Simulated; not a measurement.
# C: how settings move the results

This session on C sets out to see how the mixing preconditioner moves the results, then sweep the SCF method.

Program: an electronic-structure code. Level of theory: DFT LDA, scalar-relativistic, plane waves, PAW. These are calculated values, not measurements.

### Step 1. The starting structure

Symmetry: Cmme, No. 67, orthorhombic system. The conventional cell has a = 2.456 Å, b = 4.254 Å, c = 7.173 Å, α = 90.00°, β = 90.00°, γ = 90.00°. C (site symmetry m) has 3 C at 1.42 Å as nearest neighbours.

Coordinates:

```
C
1.0
     1.22805   -2.12706    0.00000
     1.22805    2.12706    0.00000
     0.00000    0.00000    7.17327
C
4
Direct
  0.08338 0.91662 0.75314
  0.58338 0.41662 0.24686
  0.91662 0.08338 0.24686
  0.41662 0.58338 0.75314
```

The structure comes from the Materials Project (structure only); it is used as listed.

### Step 2. The base input

input.yaml reads:

```yaml
crystal:
  lattice:
    - [1.22804797, -2.12706182, 0.0]
    - [1.22804797, 2.12706182, 0.0]
    - [0.0, 0.0, 7.17326776]
  atoms:
    - { symbol: C, position: [0.08337946, 0.91662054, 0.7531376] }
    - { symbol: C, position: [0.58337946, 0.41662054, 0.2468624] }
    - { symbol: C, position: [0.91662054, 0.08337946, 0.2468624] }
    - { symbol: C, position: [0.41662054, 0.58337946, 0.7531376] }
basis:
  ecutwfc: 420
kpoints:
  mp_grid: { grid: [18, 18, 6] }
hamiltonian:
  xc: lda
scf:
  occupations: { method: gaussian, width: 0.1 }
output:
  forces: true
  stress: true
  eigenvalues: true
  populations: true
  write_density: true
  write_potential: true
  elf: true
  volumetric_format: npy
```

Its results, from an earlier run: -242.9778 eV/atom at zero smearing, pressure -3.92 GPa, largest force 0.026 eV/Å, gap on the mesh 0.02 eV, in 6 SCF cycles and 24 s.

### Step 3. Mixing preconditioner: kerker-dos

Edit input.yaml of step 2 so:

```diff
@@ -18,2 +18,6 @@
   occupations: { method: gaussian, width: 0.1 }
+  mixing: { preconditioner: kerker_dos }
+  max_iter: 120
+  lower_state_search: "off"
+  initial_density: { chi_scale: 0, normalization: atom }
 output:
@@ -22,6 +26 @@
   eigenvalues: true
-  populations: true
-  write_density: true
-  write_potential: true
-  elf: true
-  volumetric_format: npy
```

Command:

```sh
> dft run input.yaml --threads 1 --pin off --max-ram 2560MiB --backend cpu --events-out ev --progress --plain --runs-dir out
```

Log, shortened:

```text
Warning: RAYON_NUM_THREADS=1 ignored (pool sized by the plan → 1); use --threads N
[...]
Pseudopotentials: kind: paw
Pseudopotential: C, paw, valence charge 4, recommended cutoff 420 eV (normal), C.paw
Functional definition: SPW92
[...]
Crystal: 4 atoms, lattice volume = 37.475 Å³
Basis set: ecut = 420 eV, 713 PW (Γ)
Bands: 12, of which v1, the nominal top of the filled ones, is band 8 counted from 1 (7 counted from 0)
Symmetry: 8 space group operations
Space group: Cmme (ITA 67), of the structure as read, at distance tolerance 3.3e-5 Å
k-points: 364 of 1944
[...]
SCF iter   1: F=—  HF=-974.233137 eV  |F-HF|=—  |Δ(HF+E_count)|=         —  Δρ=1.30e-1  dr2=5.51e0  ethr=3.10e-3  ⟨swp⟩=5.1  Hψ=24407  notcnv=0
[...]
SCF iter   7: F=-971.911473 eV  HF=-971.911473 eV  |F-HF|=5.37e-10  |Δ(HF+E_count)|=   4.95e-8  Δρ=6.38e-6  dr2=8.62e-9  ethr=6.25e-10  ⟨swp⟩=6.5  Hψ=23976  notcnv=0
[...]
SCF converged after 7 iterations
Free energy (F): -971.911473 eV
[...]
E sigma→0 (E₀):  -971.911276 eV
Entropy (-TS):   -0.000394 eV (-0.098 meV/atom)
Fermi energy:    6.051261 eV
[...]
--- Forces (eV/Å), atoms counted from 1 ---
  atom   1  C      0.00000000     0.02591082    -0.00286072
  atom   2  C      0.00000000     0.02591082     0.00286072
  atom   3  C     -0.00000000    -0.02591082     0.00286072
  atom   4  C     -0.00000000    -0.02591082    -0.00286072
[...]
--- Stress (GPa, compression-positive) ---
       -5.253712      -0.000000       0.000000
       -0.000000      -5.413636      -0.000000
        0.000000      -0.000000      -1.103588
  P = ⅓ Tr σ = -3.9236 GPa (-39.236 kbar)
--- Band table (eV; the first three rows and the last of 364) ---
  k-point 0: bands = ["-13.4119", "-13.2226", "-2.3488", "-0.8937", "3.0409", "3.0464", "3.0472", "3.0654", "9.4073", "14.3975", "14.4309", "14.4519"]
[...]
```

Wall time 15 s (1 thread of AMD EPYC (Zen 3), shared host); peak memory 0.4 GiB.

Read-out: -242.9778 eV/atom at zero smearing, pressure -3.92 GPa, largest force 0.026 eV/Å and a gap of 0.02 eV on the mesh.

### Step 4. Mixing preconditioner: ldos

Edit input.yaml of step 3 so:

```diff
@@ -18,3 +18,3 @@
   occupations: { method: gaussian, width: 0.1 }
-  mixing: { preconditioner: kerker_dos }
+  mixing: { preconditioner: ldos }
   max_iter: 120
```

Command:

```sh
> dft run input.yaml --threads 1 --pin off --max-ram 2560MiB --backend cpu --events-out ev --progress --plain --runs-dir out
```

Log, shortened:

```text
Warning: RAYON_NUM_THREADS=1 ignored (pool sized by the plan → 1); use --threads N
[...]
[... 3 set-up lines as earlier in the session ...]
[...]
Crystal: 4 atoms, lattice volume = 37.475 Å³
Basis set: ecut = 420 eV, 713 PW (Γ)
Bands: 12, of which v1, the nominal top of the filled ones, is band 8 counted from 1 (7 counted from 0)
[... 2 set-up lines as earlier in the session ...]
k-points: 364 of 1944
[...]
SCF iter   1: F=—  HF=-974.233137 eV  |F-HF|=—  |Δ(HF+E_count)|=         —  Δρ=1.30e-1  dr2=5.51e0  ethr=3.10e-3  ⟨swp⟩=5.1  Hψ=24407  notcnv=0
[...]
SCF iter   7: F=-971.911473 eV  HF=-971.911473 eV  |F-HF|=2.17e-8  |Δ(HF+E_count)|=   9.86e-8  Δρ=4.16e-6  dr2=2.50e-8  ethr=6.25e-10  ⟨swp⟩=6.4  Hψ=22003  notcnv=0
[...]
SCF converged after 7 iterations
Free energy (F): -971.911473 eV
[...]
E sigma→0 (E₀):  -971.911276 eV
Entropy (-TS):   -0.000394 eV (-0.098 meV/atom)
Fermi energy:    6.051230 eV
[...]
--- Forces (eV/Å), atoms counted from 1 ---
  atom   1  C      0.00000000     0.02590272    -0.00299828
  atom   2  C      0.00000000     0.02590272     0.00299828
  atom   3  C     -0.00000000    -0.02590272     0.00299828
  atom   4  C     -0.00000000    -0.02590272    -0.00299828
[...]
--- Stress (GPa, compression-positive) ---
       -5.255064      -0.000000       0.000000
       -0.000000      -5.415102      -0.000000
        0.000000      -0.000000      -1.103752
  P = ⅓ Tr σ = -3.9246 GPa (-39.246 kbar)
--- Band table (eV; the first three rows and the last of 364) ---
  k-point 0: bands = ["-13.4119", "-13.2227", "-2.3488", "-0.8937", "3.0408", "3.0463", "3.0471", "3.0653", "9.4073", "14.3975", "14.4309", "14.4519"]
[...]
```

Wall time 17 s (1 thread of AMD EPYC (Zen 3), shared host); peak memory 0.4 GiB.

Result: -242.9778 eV/atom at zero smearing, pressure -3.92 GPa, largest force 0.026 eV/Å and a gap of 0.02 eV on the mesh.

### Step 5. Mixing preconditioner: local-kerker

Edit input.yaml of step 4 so:

```diff
@@ -18,3 +18,3 @@
   occupations: { method: gaussian, width: 0.1 }
-  mixing: { preconditioner: ldos }
+  mixing: { preconditioner: local_kerker }
   max_iter: 120
```

Command:

```sh
> dft run input.yaml --threads 1 --pin off --max-ram 2560MiB --backend cpu --events-out ev --progress --plain --runs-dir out
```

Log, shortened:

```text
Warning: RAYON_NUM_THREADS=1 ignored (pool sized by the plan → 1); use --threads N
[...]
[... 3 set-up lines as earlier in the session ...]
[...]
Crystal: 4 atoms, lattice volume = 37.475 Å³
Basis set: ecut = 420 eV, 713 PW (Γ)
Bands: 12, of which v1, the nominal top of the filled ones, is band 8 counted from 1 (7 counted from 0)
[... 2 set-up lines as earlier in the session ...]
k-points: 364 of 1944
[...]
SCF iter   1: F=—  HF=-974.233137 eV  |F-HF|=—  |Δ(HF+E_count)|=         —  Δρ=1.30e-1  dr2=5.51e0  ethr=3.10e-3  ⟨swp⟩=5.1  Hψ=24407  notcnv=0
[...]
SCF iter   7: F=-971.911473 eV  HF=-971.911473 eV  |F-HF|=4.16e-10  |Δ(HF+E_count)|=   1.41e-8  Δρ=2.09e-6  dr2=2.03e-9  ethr=6.25e-10  ⟨swp⟩=6.4  Hψ=23211  notcnv=0
[...]
SCF converged after 7 iterations
Free energy (F): -971.911473 eV
[...]
E sigma→0 (E₀):  -971.911276 eV
Entropy (-TS):   -0.000394 eV (-0.098 meV/atom)
Fermi energy:    6.051270 eV
[...]
--- Forces (eV/Å), atoms counted from 1 ---
  atom   1  C      0.00000000     0.02590856    -0.00290950
  atom   2  C      0.00000000     0.02590856     0.00290950
  atom   3  C     -0.00000000    -0.02590856     0.00290950
  atom   4  C     -0.00000000    -0.02590856    -0.00290950
[...]
--- Stress (GPa, compression-positive) ---
       -5.254512      -0.000000       0.000000
       -0.000000      -5.414468      -0.000000
        0.000000      -0.000000      -1.103668
  P = ⅓ Tr σ = -3.9242 GPa (-39.242 kbar)
--- Band table (eV; the first three rows and the last of 364) ---
  k-point 0: bands = ["-13.4118", "-13.2226", "-2.3488", "-0.8937", "3.0409", "3.0464", "3.0472", "3.0654", "9.4074", "14.3975", "14.4310", "14.4519"]
[...]
```

Run time: 14 s. Hardware: 1 thread of AMD EPYC (Zen 3), shared host; peak memory 0.4 GiB.

Read-out: -242.9778 eV/atom at zero smearing, pressure -3.92 GPa, largest force 0.026 eV/Å and a gap of 0.02 eV on the mesh.

### Step 6. Mixing preconditioner: resta

Edit input.yaml of step 5 so:

```diff
@@ -18,3 +18,3 @@
   occupations: { method: gaussian, width: 0.1 }
-  mixing: { preconditioner: local_kerker }
+  mixing: { preconditioner: resta, eps_inf: 10 }
   max_iter: 120
```

Command:

```sh
> dft run input.yaml --threads 1 --pin off --max-ram 2560MiB --backend cpu --events-out ev --progress --plain --runs-dir out
```

Log, shortened:

```text
Warning: RAYON_NUM_THREADS=1 ignored (pool sized by the plan → 1); use --threads N
[...]
[... 3 set-up lines as earlier in the session ...]
[...]
Crystal: 4 atoms, lattice volume = 37.475 Å³
Basis set: ecut = 420 eV, 713 PW (Γ)
Bands: 12, of which v1, the nominal top of the filled ones, is band 8 counted from 1 (7 counted from 0)
[... 2 set-up lines as earlier in the session ...]
k-points: 364 of 1944
[...]
SCF iter   1: F=—  HF=-974.233137 eV  |F-HF|=—  |Δ(HF+E_count)|=         —  Δρ=1.30e-1  dr2=5.51e0  ethr=3.10e-3  ⟨swp⟩=5.1  Hψ=24407  notcnv=0
[...]
SCF iter   8: F=-971.911473 eV  HF=-971.911473 eV  |F-HF|=2.94e-9  |Δ(HF+E_count)|=   9.88e-9  Δρ=3.13e-6  dr2=9.07e-9  ethr=6.25e-10  ⟨swp⟩=4.3  Hψ=13326  notcnv=0
[...]
SCF converged after 8 iterations
Free energy (F): -971.911473 eV
[...]
E sigma→0 (E₀):  -971.911276 eV
Entropy (-TS):   -0.000394 eV (-0.098 meV/atom)
Fermi energy:    6.051263 eV
[...]
--- Forces (eV/Å), atoms counted from 1 ---
  atom   1  C      0.00000000     0.02590737    -0.00286593
  atom   2  C      0.00000000     0.02590737     0.00286593
  atom   3  C     -0.00000000    -0.02590737     0.00286593
  atom   4  C     -0.00000000    -0.02590737    -0.00286593
[...]
--- Stress (GPa, compression-positive) ---
       -5.254464      -0.000000       0.000000
       -0.000000      -5.414441      -0.000000
        0.000000      -0.000000      -1.103630
  P = ⅓ Tr σ = -3.9242 GPa (-39.242 kbar)
--- Band table (eV; the first three rows and the last of 364) ---
  k-point 0: bands = ["-13.4119", "-13.2226", "-2.3488", "-0.8937", "3.0409", "3.0464", "3.0472", "3.0654", "9.4074", "14.3975", "14.4310", "14.4519"]
[...]
```

Wall time 20 s (1 thread of AMD EPYC (Zen 3), shared host); peak memory 0.4 GiB.

Result: -242.9778 eV/atom at zero smearing, pressure -3.92 GPa, largest force 0.026 eV/Å and a gap of 0.02 eV on the mesh.

### Step 7. The sweep of the mixing preconditioner side by side

All start from plain superposed atomic densities.

```csv
mixing preconditioner,converged,SCF cycles,energy above the lowest (meV/atom),CPU time
kerker-dos,yes,7,0.00,15 s
ldos,yes,7,0.00,17 s
local-kerker,yes,7,0.00,14 s
resta,yes,8,0.00,20 s
```

Times: CPU seconds on a shared machine, a rough guide.

Residual dr2 (eV) at cycles 1, 3, 5 and 9:

```csv
mixing preconditioner,1,3,5,9
kerker-dos,5.5e+00,4.8e-03,7.5e-06,done
ldos,5.5e+00,2.8e-03,2.8e-06,done
local-kerker,5.5e+00,9.6e-03,4.0e-06,done
resta,5.5e+00,4.3e-02,4.1e-05,done
```

### Step 8. SCF method: broyden

Edit input.yaml of step 6 so:

```diff
@@ -18,3 +18,3 @@
   occupations: { method: gaussian, width: 0.1 }
-  mixing: { preconditioner: resta, eps_inf: 10 }
+  mixing: { algorithm: broyden }
   max_iter: 120
```

Command:

```sh
> dft run input.yaml --threads 1 --pin off --max-ram 2560MiB --backend cpu --events-out ev --progress --plain --runs-dir out
```

Log, shortened:

```text
Warning: RAYON_NUM_THREADS=1 ignored (pool sized by the plan → 1); use --threads N
[...]
[... 3 set-up lines as earlier in the session ...]
[...]
Crystal: 4 atoms, lattice volume = 37.475 Å³
Basis set: ecut = 420 eV, 713 PW (Γ)
Bands: 12, of which v1, the nominal top of the filled ones, is band 8 counted from 1 (7 counted from 0)
[... 2 set-up lines as earlier in the session ...]
k-points: 364 of 1944
[...]
SCF iter   1: F=—  HF=-974.233137 eV  |F-HF|=—  |Δ(HF+E_count)|=         —  Δρ=1.30e-1  dr2=5.51e0  ethr=3.10e-3  ⟨swp⟩=5.1  Hψ=24407  notcnv=0
[...]
SCF iter   8: F=-971.911473 eV  HF=-971.911473 eV  |F-HF|=2.99e-9  |Δ(HF+E_count)|=   6.30e-9  Δρ=6.01e-6  dr2=1.06e-8  ethr=6.25e-10  ⟨swp⟩=6.4  Hψ=23694  notcnv=0
[...]
SCF converged after 8 iterations
Stability not checked: this state was not tested for a lower state beside it, because the mixer in use, unlike msr1, does not test its closes by its own steps (another_mixer; see scf.mixing.algorithm and scf.lower_state_search)
Free energy (F): -971.911473 eV
[...]
E sigma→0 (E₀):  -971.911276 eV
Entropy (-TS):   -0.000394 eV (-0.098 meV/atom)
Fermi energy:    6.051309 eV
[...]
--- Forces (eV/Å), atoms counted from 1 ---
  atom   1  C      0.00000000     0.02590876    -0.00284944
  atom   2  C      0.00000000     0.02590876     0.00284944
  atom   3  C     -0.00000000    -0.02590876     0.00284944
  atom   4  C     -0.00000000    -0.02590876    -0.00284944
[...]
--- Stress (GPa, compression-positive) ---
       -5.253827      -0.000000       0.000000
       -0.000000      -5.413786      -0.000000
        0.000000      -0.000000      -1.103329
  P = ⅓ Tr σ = -3.9236 GPa (-39.236 kbar)
--- Band table (eV; the first three rows and the last of 364) ---
  k-point 0: bands = ["-13.4118", "-13.2226", "-2.3488", "-0.8936", "3.0409", "3.0464", "3.0472", "3.0655", "9.4074", "14.3976", "14.4310", "14.4520"]
[...]
```

Run time: 18 s. Hardware: 1 thread of AMD EPYC (Zen 3), shared host; peak memory 0.4 GiB.

Result: -242.9778 eV/atom at zero smearing, pressure -3.92 GPa, largest force 0.026 eV/Å and a gap of 0.02 eV on the mesh.

### Step 9. SCF method: msr1

Edit input.yaml of step 8 so:

```diff
@@ -18,3 +18,3 @@
   occupations: { method: gaussian, width: 0.1 }
-  mixing: { algorithm: broyden }
+  mixing: { algorithm: msr1 }
   max_iter: 120
```

Command:

```sh
> dft run input.yaml --threads 1 --pin off --max-ram 2560MiB --backend cpu --events-out ev --progress --plain --runs-dir out
```

Log, shortened:

```text
Warning: RAYON_NUM_THREADS=1 ignored (pool sized by the plan → 1); use --threads N
[...]
[... 3 set-up lines as earlier in the session ...]
[...]
Crystal: 4 atoms, lattice volume = 37.475 Å³
Basis set: ecut = 420 eV, 713 PW (Γ)
Bands: 12, of which v1, the nominal top of the filled ones, is band 8 counted from 1 (7 counted from 0)
[... 2 set-up lines as earlier in the session ...]
k-points: 364 of 1944
[...]
SCF iter   1: F=—  HF=-974.233137 eV  |F-HF|=—  |Δ(HF+E_count)|=         —  Δρ=1.30e-1  dr2=5.51e0  ethr=3.10e-3  ⟨swp⟩=5.1  Hψ=24407  notcnv=0
[...]
SCF iter   9: F=-971.911473 eV  HF=-971.911473 eV  |F-HF|=2.16e-11  |Δ(HF+E_count)|=   6.98e-9  Δρ=5.93e-7  dr2=6.42e-11  ethr=1.76e-10  ⟨swp⟩=2.3  Hψ=14380  notcnv=0
the search or the solves at the SCF's close seem to have found levels that the self-consistency loop had missed (the run counts 1). By its estimate they hold under 1e-12 electrons; where the run keeps them, the occupations were computed again with them
[...]
SCF converged after 9 iterations
Free energy (F): -971.911473 eV
[...]
E sigma→0 (E₀):  -971.911276 eV
Entropy (-TS):   -0.000394 eV (-0.098 meV/atom)
Fermi energy:    6.051261 eV
[...]
--- Forces (eV/Å), atoms counted from 1 ---
  atom   1  C      0.00000000     0.02590894    -0.00288213
  atom   2  C      0.00000000     0.02590894     0.00288213
  atom   3  C     -0.00000000    -0.02590894     0.00288213
  atom   4  C     -0.00000000    -0.02590894    -0.00288213
[...]
--- Stress (GPa, compression-positive) ---
       -5.254694      -0.000000       0.000000
       -0.000000      -5.414644      -0.000000
        0.000000      -0.000000      -1.103679
  P = ⅓ Tr σ = -3.9243 GPa (-39.243 kbar)
--- Band table (eV; the first three rows and the last of 364) ---
  k-point 0: bands = ["-13.4119", "-13.2226", "-2.3488", "-0.8937", "3.0409", "3.0464", "3.0471", "3.0654", "9.4074", "14.3975", "14.4309", "14.4519"]
[...]
```

Run time: 28 s. Hardware: 1 thread of AMD EPYC (Zen 3), shared host; peak memory 0.41 GiB.

Result: -242.9778 eV/atom at zero smearing, pressure -3.92 GPa, largest force 0.026 eV/Å and a gap of 0.02 eV on the mesh.

### Step 10. SCF method set to direct-min

Edit input.yaml of step 9 so:

```diff
@@ -18,6 +18,3 @@
   occupations: { method: gaussian, width: 0.1 }
-  mixing: { algorithm: msr1 }
-  max_iter: 120
-  lower_state_search: "off"
-  initial_density: { chi_scale: 0, normalization: atom }
+  algorithm: direct_min
 output:
```

Command:

```sh
> dft run input.yaml --threads 1 --pin off --max-ram 2560MiB --backend cpu --events-out ev --progress --plain --runs-dir out
```

Log, shortened:

```text
Warning: RAYON_NUM_THREADS=1 ignored (pool sized by the plan → 1); use --threads N
[...]
[... 3 set-up lines as earlier in the session ...]
[...]
Crystal: 4 atoms, lattice volume = 37.475 Å³
Basis set: ecut = 420 eV, 713 PW (Γ)
Bands: 12, of which v1, the nominal top of the filled ones, is band 8 counted from 1 (7 counted from 0)
[... 2 set-up lines as earlier in the session ...]
k-points: 364 of 1944
[...]
SCF iter   1: F=—  HF=-971.912653 eV  |F-HF|=—  |Δ(HF+E_count)|=         —  Δρ=6.13e-3  dr2=4.70e-3  ethr=1.77e-3  ⟨swp⟩=9.2  Hψ=22667  notcnv=0
[...]
SCF iter   4: F=-971.911473 eV  HF=-971.911473 eV  |F-HF|=5.24e-9  |Δ(HF+E_count)|=   4.10e-7  Δρ=8.15e-6  dr2=1.00e-8  ethr=1.02e-8  ⟨swp⟩=3.0  Hψ=9788  notcnv=0  defer=4
[...]
SCF converged after 4 iterations
Stability not checked: this state was not tested for a lower state beside it, because a direct minimisation reached the state, and no test of it is asked (direct_minimisation; see scf.lower_state_search)
Free energy (F): -971.911473 eV
[...]
E sigma→0 (E₀):  -971.911276 eV
Entropy (-TS):   -0.000394 eV (-0.098 meV/atom)
Fermi energy:    6.051240 eV
[...]
--- Forces (eV/Å), atoms counted from 1 ---
  atom   1  C      0.00000000     0.02592070    -0.00290804
  atom   2  C      0.00000000     0.02592070     0.00290804
  atom   3  C     -0.00000000    -0.02592070     0.00290804
  atom   4  C     -0.00000000    -0.02592070    -0.00290804
[...]
--- Stress (GPa, compression-positive) ---
       -5.255995      -0.000000       0.000000
       -0.000000      -5.415760      -0.000000
        0.000000      -0.000000      -1.103708
  P = ⅓ Tr σ = -3.9252 GPa (-39.252 kbar)
--- Band table (eV; the first three rows and the last of 364) ---
  k-point 0: bands = ["-13.4119", "-13.2227", "-2.3488", "-0.8937", "3.0408", "3.0463", "3.0471", "3.0653", "9.4074", "14.3975", "14.4309", "14.4519"]
[...]
```

It took 38 s on 1 thread of AMD EPYC (Zen 3), shared host; peak memory 0.59 GiB.

Read-out: -242.9778 eV/atom at zero smearing, pressure -3.93 GPa, largest force 0.026 eV/Å and a gap of 0.02 eV on the mesh.

### Step 11. SCF method: davidson

Edit input.yaml of step 10 so:

```diff
@@ -18,3 +18,3 @@
   occupations: { method: gaussian, width: 0.1 }
-  algorithm: direct_min
+  eigensolver: { kind: davidson }
 output:
```

Command:

```sh
> dft run input.yaml --threads 1 --pin off --max-ram 2560MiB --backend cpu --events-out ev --progress --plain --runs-dir out
```

Log, shortened:

```text
Warning: RAYON_NUM_THREADS=1 ignored (pool sized by the plan → 1); use --threads N
[...]
[... 3 set-up lines as earlier in the session ...]
[...]
Crystal: 4 atoms, lattice volume = 37.475 Å³
Basis set: ecut = 420 eV, 713 PW (Γ)
Bands: 12, of which v1, the nominal top of the filled ones, is band 8 counted from 1 (7 counted from 0)
[... 2 set-up lines as earlier in the session ...]
k-points: 364 of 1944
[...]
SCF iter   1: F=—  HF=-971.912653 eV  |F-HF|=—  |Δ(HF+E_count)|=         —  Δρ=6.13e-3  dr2=4.70e-3  ethr=1.77e-3  ⟨swp⟩=9.2  Hψ=22667  notcnv=0
[...]
SCF iter   6: F=-971.911473 eV  HF=-971.911473 eV  |F-HF|=3.90e-10  |Δ(HF+E_count)|=   1.16e-7  Δρ=3.65e-6  dr2=2.63e-9  ethr=8.89e-10  ⟨swp⟩=3.0  Hψ=8643  notcnv=0  defer=2
[...]
SCF converged after 6 iterations
Free energy (F): -971.911473 eV
[...]
E sigma→0 (E₀):  -971.911276 eV
Entropy (-TS):   -0.000394 eV (-0.098 meV/atom)
Fermi energy:    6.051261 eV
[...]
--- Forces (eV/Å), atoms counted from 1 ---
  atom   1  C      0.00000000     0.02590649    -0.00291289
  atom   2  C      0.00000000     0.02590649     0.00291289
  atom   3  C     -0.00000000    -0.02590649     0.00291289
  atom   4  C     -0.00000000    -0.02590649    -0.00291289
[...]
--- Stress (GPa, compression-positive) ---
       -5.254696      -0.000000       0.000000
       -0.000000      -5.414682      -0.000000
        0.000000      -0.000000      -1.103705
  P = ⅓ Tr σ = -3.9244 GPa (-39.244 kbar)
--- Band table (eV; the first three rows and the last of 364) ---
  k-point 0: bands = ["-13.4118", "-13.2226", "-2.3488", "-0.8937", "3.0409", "3.0464", "3.0472", "3.0654", "9.4074", "14.3975", "14.4310", "14.4519"]
[...]
```

Wall time 22 s (1 thread of AMD EPYC (Zen 3), shared host); peak memory 0.37 GiB.

This run gives -242.9778 eV/atom at zero smearing, pressure -3.92 GPa, largest force 0.026 eV/Å and a gap of 0.02 eV on the mesh.

### Step 12. What the SCF method changes

Broyden and MSR1 are mixers and start from plain atomic densities here; direct minimisation and the Davidson eigensolver start from the program's default start, so the two pairs are not like for like.

```csv
SCF method,converged,SCF cycles,energy above the lowest (meV/atom),CPU time
broyden,yes,8,0.00,18 s
msr1,yes,9,0.00,28 s
direct-min,yes,4,0.00,37 s
davidson,yes,6,0.00,22 s
```

Times: CPU seconds on a shared machine, a rough guide.

Residual dr2 (eV) at cycles 1, 3, 5 and 9:

```csv
SCF method,1,3,5,9
broyden,5.5e+00,4.1e-02,1.6e-04,done
msr1,5.5e+00,1.2e-02,1.0e-03,6.4e-11
direct-min,4.7e-03,1.6e-06,done,done
davidson,4.7e-03,1.2e-05,1.4e-07,done
```

### Step 13. Results

```
                            quantity                                     value
fewest cycles, mixing preconditioner  7 with kerker-dos, ldos and local-kerker
           fewest cycles, SCF method                         4 with direct-min
```

What this shows: Cycles by mixing preconditioner: 7 for kerker-dos, ldos and local-kerker, up to 8 for resta. A difference of one cycle can be an accident of the threshold. The converged energies agree, as they must where the state is the same. For the SCF method, the fewest cycles, 4, come with direct-min; the most, 9, with msr1. Cycles differ in cost: the least time, 18 s, goes to broyden, and the two pairs had different starts.
